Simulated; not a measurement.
# InSe: a test of stability by relaxation

Aim: for InSe, break the symmetry and see whether a relaxation comes back.

Method: DFT PBEsol, scalar-relativistic, plane waves, PAW.

3 further runs of the same task are left out: 3 set aside as unsound or not needed. Runs told in other sessions of the task aren't counted.

### Step 1. The structure to begin with

The structure is monoclinic, space group C2/m (No. 12). The conventional cell has a = 11.750 Å, b = 4.111 Å, c = 4.564 Å, α = 90.00°, β = 110.64°, γ = 90.00°. In (site symmetry m) has 3 Se at 2.67 to 2.70 Å and 1 In at 2.79 Å in its first shell of neighbours. Around Se (site symmetry m) lie 3 In at 2.67 to 2.70 Å.

As a file:

```cif
data_structure
_symmetry_space_group_name_H-M 'C2/m'
_symmetry_Int_Tables_number 12
_cell_length_a 11.7499
_cell_length_b 4.1105
_cell_length_c 4.5637
_cell_angle_alpha 90.000
_cell_angle_beta 110.644
_cell_angle_gamma 90.000
_cell_volume 206.27
loop_
_atom_site_label
_atom_site_type_symbol
_atom_site_symmetry_multiplicity
_atom_site_Wyckoff_symbol
_atom_site_fract_x
_atom_site_fract_y
_atom_site_fract_z
_atom_site_occupancy
In1 In 4 i 0.38580 0.50000 0.02905 1
Se1 Se 4 i 0.15472 0.50000 0.63749 1
```

It is built from the cell relaxed beforehand with the same method (25.78 Å³/atom).

### Step 2. The reference: the undisturbed cell on the scan's mesh

The input, input.yaml:

```yaml
crystal:
  lattice:
    - [-1.6051187059, 0.0, 4.2720903567]
    - [5.8749264499, -2.0552742528, -0.0052948695]
    - [0.0, 8.2210970111, 0.0]
  atoms:
    - { symbol: In, position: [0.0290539342, 0.7716053179, 0.9429013295] }
    - { symbol: In, position: [0.0290539342, 0.7716053179, 0.4429013295] }
    - { symbol: In, position: [0.9709460658, 0.2283946821, 0.5570986705] }
    - { symbol: In, position: [0.9709460658, 0.2283946821, 0.0570986705] }
    - { symbol: Se, position: [0.6374867721, 0.3094424436, 0.8273606109] }
    - { symbol: Se, position: [0.6374867721, 0.3094424436, 0.3273606109] }
    - { symbol: Se, position: [0.3625132279, 0.6905575564, 0.6726393891] }
    - { symbol: Se, position: [0.3625132279, 0.6905575564, 0.1726393891] }
basis:
  ecutwfc: 420
kpoints:
  mp_grid: { grid: [6, 6, 4] }
hamiltonian:
  xc: pbesol
scf:
  occupations: { method: gaussian, width: 0.05 }
output:
  forces: true
  stress: true
  eigenvalues: true
```

Run with:

```bash
> dft run input.yaml --threads 2 --pin off --max-ram 5120MiB --backend cpu --events-out ev --progress --plain --runs-dir out
```

Standard output, shortened:

```text
Warning: RAYON_NUM_THREADS=2 ignored (pool sized by the plan → 2); use --threads N
[...]
Pseudopotentials: kind: paw
Pseudopotential: In, paw, valence charge 13, recommended cutoff 420 eV (normal), In.paw
Pseudopotential: Se, paw, valence charge 16, recommended cutoff 420 eV (normal), Se.paw
Functional definition: PBEsol
[...]
Crystal: 8 atoms, lattice volume = 206.265 Å³
Basis set: ecut = 420 eV, 4067 PW (Γ), exchange–correlation on 64×90×120 points (8 copies of the dense FFT grid, shifted against one another)
Bands: 70, of which v1, the nominal top of the filled ones, is band 58 counted from 1 (57 counted from 0)
Symmetry: 4 space group operations
Space group: C2/m (ITA 12), of the structure as read, at distance tolerance 5.9e-5 Å
k-points: 76 of 144
[...]
SCF iter   1: F=—  HF=-43802.243063 eV  |F-HF|=—  |Δ(HF+E_count)|=         —  Δρ=3.87e-3  dr2=4.33e-2  ethr=1.77e-3  ⟨swp⟩=6.1  Hψ=20617  notcnv=0  defer=35
[...]
SCF iter   7: F=-43802.227349 eV  HF=-43802.227349 eV  |F-HF|=1.45e-8  |Δ(HF+E_count)|=   2.06e-8  Δρ=3.33e-6  dr2=2.49e-8  ethr=8.62e-11  ⟨swp⟩=8.1  Hψ=21648  notcnv=0
[...]
SCF converged after 7 iterations
Free energy (F): -43802.227349 eV
[...]
E sigma→0 (E₀):  -43802.227349 eV
Fermi energy:    8.940961 eV
[...]
--- Forces (eV/Å), atoms counted from 1 ---
  atom   1  In     0.00013093    -0.00003163    -0.00006853
  atom   2  In     0.00013093    -0.00003163    -0.00006853
  atom   3  In    -0.00013093     0.00003163     0.00006853
  atom   4  In    -0.00013093     0.00003163     0.00006853
  atom   5  Se    -0.00104707     0.00020192    -0.00154431
  atom   6  Se    -0.00104707     0.00020192    -0.00154431
  atom   7  Se     0.00104707    -0.00020192     0.00154431
  atom   8  Se     0.00104707    -0.00020192     0.00154431
[...]
--- Stress (GPa, compression-positive) ---
       -0.003498       0.000049       0.001748
        0.000049       0.003190      -0.000683
        0.001748      -0.000683       0.003967
  P = ⅓ Tr σ = 0.0012 GPa (0.012 kbar)
--- Band table (eV; the first three rows and the last of 76) ---
[...]
```

It took 58 s on 2 threads of Intel Xeon at 2.50GHz (Skylake/Cascade Lake), shared host; peak memory 1 GiB.

The cell is repeated 2 times, 8 atoms in all. Reference values: F = -43802.2273 eV; pressure 0.00 GPa; largest force 0.002 eV/Å; gap on the mesh 0.82 eV.

### Step 3. Changing settings: mp_grid.grid [5, 5, 3], occupations.method methfessel_paxton, occupations.width 0.005

input.yaml: that of step 2 with these lines changed.

```diff
@@ -17,3 +17,3 @@
 kpoints:
-  mp_grid: { grid: [6, 6, 4] }
+  mp_grid: { grid: [5, 5, 3] }
 hamiltonian:
@@ -21,6 +21,6 @@
 scf:
-  occupations: { method: gaussian, width: 0.05 }
+  occupations: { method: methfessel_paxton, width: 0.005 }
 output:
   forces: true
+  eigenvalues: true
   stress: true
-  eigenvalues: true
```

Run with:

```bash
> dft run input.yaml --threads 2 --pin off --max-ram 5120MiB --backend cpu --events-out ev --progress --plain --runs-dir out
```

Standard output, shortened:

```text
Warning: RAYON_NUM_THREADS=2 ignored (pool sized by the plan → 2); use --threads N
[...]
[... 4 set-up lines as earlier in the session ...]
[...]
Crystal: 8 atoms, lattice volume = 206.265 Å³
Basis set: ecut = 420 eV, 4067 PW (Γ), exchange–correlation on 64×90×120 points (8 copies of the dense FFT grid, shifted against one another)
Bands: 70, of which v1, the nominal top of the filled ones, is band 58 counted from 1 (57 counted from 0)
[... 2 set-up lines as earlier in the session ...]
k-points: 38 of 75
[...]
SCF iter   1: F=—  HF=-43802.241197 eV  |F-HF|=—  |Δ(HF+E_count)|=         —  Δρ=3.89e-3  dr2=4.33e-2  ethr=1.77e-3  ⟨swp⟩=6.1  Hψ=10461  notcnv=0  defer=10
[...]
Fermi energy:    8.875674 eV
Step filling:    the computed levels leave a gap of 0.7871 eV = 157.4 smearing widths at the electron count; against every level under it full and every level over it empty, smearing changes F+E_penalty+E_count by +0.00e0 meV and its σ→0 estimate by +0.00e0 meV
[...]
--- Forces (eV/Å), atoms counted from 1 ---
  atom   1  In    -0.00006625    -0.00076584     0.00007330
  atom   2  In    -0.00006625    -0.00076584     0.00007330
  atom   3  In     0.00006625     0.00076584    -0.00007330
  atom   4  In     0.00006625     0.00076584    -0.00007330
  atom   5  Se     0.00413703    -0.00282627     0.00439596
  atom   6  Se     0.00413703    -0.00282627     0.00439596
  atom   7  Se    -0.00413703     0.00282627    -0.00439596
  atom   8  Se    -0.00413703     0.00282627    -0.00439596
[...]
--- Stress (GPa, compression-positive) ---
       -0.015083      -0.001674       0.009656
       -0.001674       0.018465       0.004508
        0.009656       0.004508      -0.015246
  P = ⅓ Tr σ = -0.0040 GPa (-0.040 kbar)
--- Band table (eV; the first three rows and the last of 38) ---
[...]
```

Run time: 28 s. Hardware: 2 threads of Intel Xeon at 2.50GHz (Skylake/Cascade Lake), shared host; peak memory 0.76 GiB.

```csv
run,ending,energy change,pressure (GPa),gap (eV),force (eV/Å),cycles,time
step 2,converged,0,0.0,0.82,0.00,7,58 s
variant,converged,+0.2 meV/atom (σ→0),0.0,0.79,0.01,7,28 s
```

Changing the k-point mesh and smearing moves the energy by +0.2 meV/atom (σ→0 values), and the gap on the mesh goes from 0.82 to 0.79 eV. A gap read on a mesh depends on which points the mesh holds, and a coarse mesh shifts the density too. Cost: 28 s against 58 s.

### Step 4. The disturbance

A zone-boundary wave of random shape, sigma 0.05 Å. Displacements in the unstrained cell, with the mean shift removed:

```csv
atom,ux (Å),uy (Å),uz (Å)
In1,-0.033,0.001,0.036
In2,0.033,-0.001,-0.036
In3,0.013,-0.033,0.093
In4,-0.013,0.033,-0.093
Se5,0.038,-0.004,0.019
Se6,-0.038,0.004,-0.019
Se7,-0.022,-0.028,-0.090
Se8,0.022,0.028,0.090
```

### Step 5. The disturbed cell, one point

The input, input.yaml:

```yaml
crystal:
  lattice:
    - [-1.6051187059, 0.0, 4.2720903567]
    - [5.8749264499, -2.0552742528, -0.0052948695]
    - [0.0, 8.2210970111, 0.0]
  atoms:
    - { symbol: In, position: [0.0374822789, 0.7683503525, 0.9422096826] }
    - { symbol: In, position: [0.0206255895, 0.7748602833, 0.4435929764] }
    - { symbol: In, position: [0.9926632624, 0.2365428462, 0.5551747319] }
    - { symbol: In, position: [0.9492288692, 0.220246518, 0.0590226091] }
    - { symbol: Se, position: [0.6418975362, 0.3171888662, 0.828798615] }
    - { symbol: Se, position: [0.633076008, 0.301696021, 0.3259226068] }
    - { symbol: Se, position: [0.3415373998, 0.6810019188, 0.6668136212] }
    - { symbol: Se, position: [0.383489056, 0.700113194, 0.178465157] }
basis:
  ecutwfc: 420
kpoints:
  mp_grid: { grid: [6, 6, 4] }
hamiltonian:
  xc: pbesol
scf:
  occupations: { method: gaussian, width: 0.05 }
output:
  forces: true
  stress: true
  eigenvalues: true
  write_density: true
  write_potential: true
  elf: true
  volumetric_format: npy
```

Run with:

```bash
> dft run input.yaml --threads 2 --pin off --max-ram 5120MiB --backend cpu --events-out ev --progress --plain --runs-dir out
```

Standard output:

```text
Warning: RAYON_NUM_THREADS=2 ignored (pool sized by the plan → 2); use --threads N
Engine: dft, x86_64-unknown-linux-gnu
[... 4 set-up lines as earlier in the session ...]
  exchange = pbesol_x
  correlation = pbesol_c
Crystal: 8 atoms, lattice volume = 206.265 Å³
Basis set: ecut = 420 eV, 4067 PW (Γ), exchange–correlation on 64×90×120 points (8 copies of the dense FFT grid, shifted against one another)
Bands: 70, of which v1, the nominal top of the filled ones, is band 58 counted from 1 (57 counted from 0)
Symmetry: 1 space group operations
Space group: P1 (ITA 1), of the structure as read, at distance tolerance 5.9e-5 Å
k-points: 76 of 144 (time reversal used)
Non-local potential: In, projectors of the file, l = 0: 2, l = 1: 2, l = 2: 2, l = 3: 2
Non-local potential: Se, projectors of the file, l = 0: 2, l = 1: 2, l = 2: 3, l = 3: 1
PAW form: soft (Blöchl's): semilocal exchange-correlation on the pseudo side does not see the compensation charge
PAW frozen core: In, regenerated for the run's functional, and the local potential with it (the file was generated under x = pbe(κ = 0.804, μ = 0.2195149727645171), c = pbe(β = 0.06672455060314922))
PAW frozen core: Se, regenerated for the run's functional, and the local potential with it (the file was generated under x = pbe(κ = 0.804, μ = 0.2195149727645171), c = pbe(β = 0.06672455060314922))
PAW one-centre angular grid: In, 590 points (default); XC on 64 Gauss nodes
PAW one-centre angular grid: Se, 590 points (default); XC on 64 Gauss nodes
Initial density: superposition of atomic densities (neutral atoms: chi_scale 0, normalization atom), corrected by the library's trained network
Initial wavefunctions: pseudopotential atomic-orbital guess
Functional: x = pbesol(κ = 0.804, μ = 0.12345679012345678), c = pbesol(β = 0.046)
SCF iter   1: F=—  HF=-43802.083387 eV  |F-HF|=—  |Δ(HF+E_count)|=         —  Δρ=3.96e-3  dr2=4.46e-2  ethr=1.77e-3  ⟨swp⟩=6.1  Hψ=21044  notcnv=0  defer=35
preconditioner: auto → Resta (q_TF=auto, 2.479 Å⁻¹)  ε∞=3.6  [insulator: Δε(μ)=0.785 eV  Ē_g=13.907 eV  σ=0.050 eV  W_gap=1.00  n_scr=56 (ndim 8)  ℏωp=22.5 eV  f_vac=0.012  D(μ)=0.00/eV (n_scr^D=0)  ε∞_Penn≈3.6]
SCF iter   2: F=—  HF=-43802.070004 eV  |F-HF|=—  |Δ(HF+E_count)|=   1.34e-2  Δρ=1.50e-3  dr2=5.77e-3  ethr=3.84e-5  ⟨swp⟩=3.0  Hψ=10989  notcnv=0  defer=392
SCF iter   3: F=—  HF=-43802.068906 eV  |F-HF|=—  |Δ(HF+E_count)|=   1.10e-3  Δρ=4.50e-4  dr2=4.95e-4  ethr=4.97e-6  ⟨swp⟩=3.0  Hψ=7816  notcnv=0  defer=392
SCF iter   4: F=—  HF=-43802.068976 eV  |F-HF|=—  |Δ(HF+E_count)|=   6.95e-5  Δρ=1.50e-4  dr2=5.40e-5  ethr=4.26e-7  ⟨swp⟩=2.0  Hψ=5999  notcnv=0  defer=392
SCF iter   5: F=—  HF=-43802.069004 eV  |F-HF|=—  |Δ(HF+E_count)|=   2.82e-5  Δρ=3.66e-5  dr2=3.56e-6  ethr=4.65e-8  ⟨swp⟩=2.0  Hψ=8197  notcnv=0  defer=392
SCF iter   6: F=—  HF=-43802.069005 eV  |F-HF|=—  |Δ(HF+E_count)|=   1.13e-6  Δρ=1.35e-5  dr2=7.15e-7  ethr=3.07e-9  ⟨swp⟩=2.0  Hψ=8947  notcnv=0  defer=392
SCF iter   7: F=-43802.069005 eV  HF=-43802.069005 eV  |F-HF|=3.27e-8  |Δ(HF+E_count)|=   8.91e-9  Δρ=5.02e-6  dr2=7.29e-8  ethr=8.62e-11  ⟨swp⟩=11.3  Hψ=39638  notcnv=0
SCF 1 converged in 7 iterations: F = -43802.069005 eV  dr2 = 7.29e-8
SCF converged after 7 iterations
Free energy (F): -43802.069005 eV
Harris-Foulkes:  -43802.069005 eV  (|F-HF|=3.27e-8)
Internal energy: -43802.069005 eV  (E = F + TS)
E sigma→0 (E₀):  -43802.069005 eV
Fermi energy:    8.929542 eV
--- Per-component energies (eV) ---
  E_band       = -1656.560691
  E_kinetic    = 1446.683693
  E_local      = -14519.846504  (includes V_loc(G=0)·N_el)
  E_nonlocal   = -896.578536
  E_hartree    = 6722.168790
  E_xc         = -1267.387173
  E_vxc        = -792.035397  (∫ρ·V_xc dr)
  E_paw        = -23807.107486  (= ΣΔE_a)
  E_vpaw       = -339.120350  (= ΣTr[D̂ρ^β])
  E_aug_tail   = -0.002290  (compensation charges beyond the density's cutoff)
  E_ewald      = -11484.976913
  E_core_change = 4.977412  (= ΣΔE_core)
  E_smearing   = -0.000000  (= −TS)
  E_closure    = 0.000000  (closes the sum)
  Σ components = -43802.069005   (vs F -43802.069005, Δ=0.00e0)
--- Forces (eV/Å), atoms counted from 1 ---
  atom   1  In     0.31405183     0.32367816     0.03977401
  atom   2  In    -0.26689365    -0.30213729    -0.04872428
  atom   3  In    -0.42144010     0.17266362    -0.63643897
  atom   4  In     0.05956414    -0.25101327     0.48461484
  atom   5  Se    -0.30376135    -0.09868893    -0.08493063
  atom   6  Se     0.30790299     0.18414178     0.02829249
  atom   7  Se     0.57684456    -0.03648450     0.87486205
  atom   8  Se    -0.26626621     0.00783576    -0.65743485
  max |Σ_I F_I| component: 1.47e-5 eV/Å
--- Stress (GPa, compression-positive) ---
        0.605081       0.077026       0.398986
        0.077026       0.178036      -0.091843
        0.398986      -0.091843       0.179997
  P = ⅓ Tr σ = 0.3210 GPa (3.210 kbar)
--- Band table (eV; the first three rows and the last of 76) ---
  k-point 0: bands = ["-38.8664", "-38.8621", "-38.8370", "-38.8209", "-38.8129", "-38.7988", "-38.7970", "-38.7762", "-38.7716", "-38.7646", "-38.7144", "-38.7117", "-38.6892", "-38.6824", "-38.6753", "-38.6532", "-38.6522", "-38.6451", "-38.6395", "-38.6366", "-6.2236", "-6.0679", "-6.0305", "-5.9473", "-5.8841", "-5.8218", "-5.7691", "-5.7551", "-5.7324", "-5.7155", "-5.7081", "-5.6838", "-5.6598", "-5.6460", "-5.6226", "-5.6033", "-5.5807", "-5.5457", "-5.4434", "-5.3932", "-5.0542", "-3.8500", "-3.4963", "-3.0446", "1.9652", "3.0208", "3.8629", "4.2984", "4.7323", "5.8512", "6.0016", "6.1676", "6.3773", "6.6972", "6.8393", "7.0175", "7.0976", "7.3989", "10.0772", "10.9409", "11.1378", "11.7162", "11.8971", "11.9168", "12.3853", "12.8516", "13.5078", "13.7401", "13.9648", "13.9979"]
  k-point 1: bands = ["-38.8664", "-38.8621", "-38.8370", "-38.8209", "-38.8129", "-38.7988", "-38.7970", "-38.7762", "-38.7716", "-38.7646", "-38.7144", "-38.7117", "-38.6892", "-38.6824", "-38.6753", "-38.6532", "-38.6522", "-38.6451", "-38.6395", "-38.6366", "-6.2209", "-6.0676", "-6.0196", "-5.9427", "-5.8982", "-5.8264", "-5.7899", "-5.7489", "-5.7347", "-5.7255", "-5.6979", "-5.6841", "-5.6653", "-5.6521", "-5.6181", "-5.5987", "-5.5854", "-5.5461", "-5.4378", "-5.3964", "-4.9212", "-4.1522", "-3.3046", "-3.0614", "2.2235", "3.2003", "3.6320", "4.1570", "4.5778", "5.5505", "5.8081", "6.2194", "6.3654", "6.7232", "6.9450", "7.1033", "7.2156", "7.6293", "10.2789", "10.4292", "10.9781", "11.5437", "12.0520", "12.2219", "12.9203", "12.9370", "13.3589", "13.8498", "14.1851", "14.5946"]
  k-point 2: bands = ["-38.8664", "-38.8621", "-38.8370", "-38.8209", "-38.8129", "-38.7988", "-38.7970", "-38.7762", "-38.7716", "-38.7646", "-38.7144", "-38.7117", "-38.6892", "-38.6824", "-38.6753", "-38.6532", "-38.6522", "-38.6451", "-38.6395", "-38.6366", "-6.2181", "-6.0671", "-6.0064", "-5.9315", "-5.9133", "-5.8643", "-5.7687", "-5.7531", "-5.7426", "-5.7266", "-5.6934", "-5.6797", "-5.6718", "-5.6607", "-5.6115", "-5.5986", "-5.5896", "-5.5471", "-5.4312", "-5.4006", "-4.6285", "-4.5377", "-3.1615", "-3.1090", "2.8800", "2.9075", "3.5819", "3.7781", "4.7492", "5.0467", "5.7927", "6.0810", "6.5637", "6.7966", "6.8768", "7.0353", "7.5505", "7.7217", "10.3783", "10.4438", "11.0089", "11.1807", "11.5382", "12.0694", "13.6656", "13.8709", "13.9725", "14.2298", "14.3159", "14.5750"]
  k-point 75: bands = ["-38.8664", "-38.8621", "-38.8370", "-38.8209", "-38.8128", "-38.7988", "-38.7970", "-38.7762", "-38.7716", "-38.7645", "-38.7144", "-38.7117", "-38.6892", "-38.6824", "-38.6753", "-38.6532", "-38.6522", "-38.6451", "-38.6395", "-38.6366", "-6.2467", "-6.0756", "-5.9762", "-5.9516", "-5.9155", "-5.8881", "-5.8453", "-5.7729", "-5.7712", "-5.7365", "-5.6853", "-5.6846", "-5.6677", "-5.6548", "-5.6271", "-5.5853", "-5.5506", "-5.5393", "-5.4295", "-5.4041", "-4.0841", "-3.9469", "-3.4008", "-3.3316", "2.3354", "2.6227", "3.3538", "3.5461", "4.5198", "4.7146", "5.0479", "5.1040", "6.4702", "6.5013", "7.3840", "7.4943", "7.5575", "7.6982", "10.0743", "10.2007", "11.7919", "12.0894", "12.1437", "12.4640", "13.2527", "13.4982", "14.1918", "14.4021", "14.4625", "14.7310"]
```

It took 1.9 min on 2 threads of Intel Xeon at 2.50GHz (Skylake/Cascade Lake), shared host; peak memory 0.99 GiB.

Density in a lattice plane of the grid's cell (edges 6.22 and 8.22 Å, at 0.021 of the third edge), which holds In.

Values in e/Å³, 12 rows by 10 columns:
```
0.18 0.20 0.23 0.14 0.10 0.13 0.57 6.65 7.41 0.74
0.05 0.04 0.05 0.08 0.10 0.13 0.32 0.94 0.50 0.12
0.02 0.03 0.06 0.12 0.12 0.12 0.16 0.17 0.09 0.03
0.05 0.11 0.41 0.86 0.35 0.19 0.20 0.15 0.08 0.05
0.20 0.58 6.23 7.07 0.72 0.20 0.18 0.20 0.33 0.28
0.35 0.97 5.09 2.26 0.24 0.12 0.20 1.59 5.70 1.57
0.21 0.24 0.33 0.18 0.11 0.11 0.43 5.63 8.19 0.96
0.06 0.05 0.06 0.08 0.10 0.11 0.26 0.82 0.53 0.13
0.02 0.03 0.07 0.12 0.12 0.10 0.13 0.14 0.08 0.04
0.05 0.12 0.47 0.87 0.31 0.14 0.13 0.10 0.07 0.05
0.19 0.62 5.60 5.14 0.49 0.13 0.12 0.17 0.31 0.25
0.32 0.83 3.37 1.26 0.18 0.10 0.20 1.85 5.19 1.16
```
Columns run along the first of these edges and rows up along the second, over one cell in 10 and 12 even steps from the bottom left corner. Atoms in the plane (fractional): In at (0.77, 0.94), In at (0.77, 0.44), In at (0.24, 0.56).

ELF in the same plane.

Ten even steps from ' ' (0.00) to '@' (0.57):
```
@@**==++==------::::----::      --++
@@##++==------====----==::    ::==**
++--::::::--======------==--======++
..    ..::--====--::::------------::
      ..::------::::--==++++==::..  
..::--------------==**####**==::..  
++**++====--==----**##%%%%**==------
@@##==--    ::==--**####**==----==**
@@**==..    ::==--====++----======++
@@++==::  ::==--::::::------  ..--++
@@**==++====----::::::----      --++
@@##==----------------==--    ::==++
++--::::::--====--------==--======++
..    ..::--==--::::::------------::
      ..::------::::::======--::..  
..::----------------==++++==--....  
++**==========----==++++++==--::----
@@**==--..  ::==--========------==**
@@**==..    --------------========++
@@++==--::--==::::::::--==::  ..==++
```
Columns run along the first of these edges and rows up along the second, over one cell in 18 and 20 even steps from the bottom left corner. Atoms in the plane (fractional): In at (0.77, 0.94), In at (0.77, 0.44), In at (0.24, 0.56).

Both are smooth fields of the valence electrons: close to the nuclei they are not physical.

Outside the cores ELF peaks at 0.86 beside Se, off the lines to its neighbours, 1.0 Å from Se; 0.81 on the Se–In line, 0.9 Å from Se; 0.81 in the shell around Se, 0.9 Å from Se.

(Part 1 of 2 ends here.)
